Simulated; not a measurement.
Here is a calculation.

input.yaml

```yaml
crystal:
  lattice:
    - [-2.0931848401, 2.0931848401, 4.8987022924]
    - [2.0931848401, -2.0931848401, 4.8987022924]
    - [2.0931848401, 2.0931848401, -4.8987022924]
  atoms:
    - { symbol: Eu, position: [0.0, 0.0, 0.0], spin: 7.0 }
    - { symbol: Pd, position: [0.75, 0.25, 0.5] }
    - { symbol: Pd, position: [0.25, 0.75, 0.5] }
    - { symbol: P, position: [0.61246906, 0.61246906, 0.0] }
    - { symbol: P, position: [0.38753094, 0.38753094, 0.0] }
hamiltonian:
  xc: pbe
  pseudopotentials: { kind: paw }
magnetization:
  spin_polarized: true
kpoints:
  mp_grid: { grid: [9, 9, 9] }
scf:
  occupations: { method: fermi_dirac, width: 0.05 }
output:
  forces: true
  stress: true
  eigenvalues: true
  write_density: true
  write_potential: true
  elf: true
  volumetric_format: npy
```

Potentials or basis: built-in PAW.

Launch:

```console
$ dft run input.yaml --threads 2 --pin off --max-ram 5632MiB --backend cpu --events-out ev --progress --plain --runs-dir out
```

**Question.** Predict the absolute moment.

**Answer.** 6.89 μB per cell.

**Question.** Predict the pressure.

**Answer.** 1.1 GPa.

Stress tensor (GPa, compression positive):
```
0.71 0.00 0.00
0.00 0.71 0.00
0.00 0.00 1.88
```

Caveat: spin-orbit coupling is left out, which moves the levels of the heavy elements; a cell with one magnetic atom can't hold antiferromagnetic order, which such compounds often take; without U or exact exchange the f levels are misplaced, which can shift volumes. The state reached can hang on the start; a lower one may exist.

Timing: the PBE single point behind this (5 atoms in its input) took 38 s (wall time) on 2 threads of Arm Neoverse V2, with a peak memory of 0.58 GiB. The host was shared, so the time is rough. The program was a development build.
